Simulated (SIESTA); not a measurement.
Al3Pd:

```
Pd Al
1.0
     3.94691    0.00000    0.00000
     0.00000    3.94691    0.00000
     0.00000    0.00000    3.94691
Pd Al
1 3
Direct
  0.00000 0.00000 0.00000
  0.50000 0.50000 0.00000
  0.50000 0.00000 0.50000
  0.00000 0.50000 0.50000
```

The cell comes from a database or a generator and needn't be the stable form of this composition.

```yaml
Program: SIESTA 5.4.2
Task: single point
Functional: PBEsol
Potentials_or_basis: PseudoDojo 0.4 standard (PBEsol files)
Basis: DZP (energy shift 0.003 Ry; two zetas on semicore shells)
Grid_cutoff: 800 Ry
Energy_shift: 0.003 Ry
k_mesh: 7 × 7 × 7
Occupations: fermi-dirac, width 0.05 eV
Spin: no spin polarisation
```

On this cell: pressure -1.6 GPa; largest force zero by symmetry; band gap on the k mesh none (metal or under the smearing width).

The same run follows on a disturbed copy (atoms moved at random, drawn with an rms of 0.05 Å):

```
Pd Al
1.0
     3.94691    0.00000    0.00000
     0.00000    3.94691    0.00000
     0.00000    0.00000    3.94691
Pd Al
1 3
Direct
  0.99924 0.00047 0.00216
  0.48637 0.49260 0.02024
  0.48967 0.00460 0.49874
  0.99742 0.50342 0.50314
```

**Question.** What does the disturbed cell give?

**Answer.** The energy (extrapolated to zero smearing) moves by +8.2 meV/atom; pressure -1.3 GPa; largest force 0.604 eV/Å; band gap on the k mesh none (metal or under the smearing width).

Forces in eV/Å, atoms in the order of the input:
```
Pd  -0.115 -0.038 -0.061
Al   0.230  0.217 -0.515
Al   0.165 -0.185  0.331
Al  -0.279  0.006  0.245
```

Stress tensor (GPa, compression positive):
```
-1.39  0.07 -0.12
 0.07 -1.25 -0.20
-0.12 -0.20 -1.24
```

Caveats: the basis of atomic orbitals isn't converged, which shifts pressures, moduli and gaps.

Run times: of two timed runs behind this (PBEsol single point; inputs of 4 atoms), the shorter needed 7.4 min of wall time and the longer 9.2 min, on one thread of Intel Xeon Platinum 8259CL (Skylake/Cascade Lake). Launch command of the longer: `siesta Al3Pd.fdf > Al3Pd.out 2>&1`. The hosts were shared with other jobs, which can slow a run.
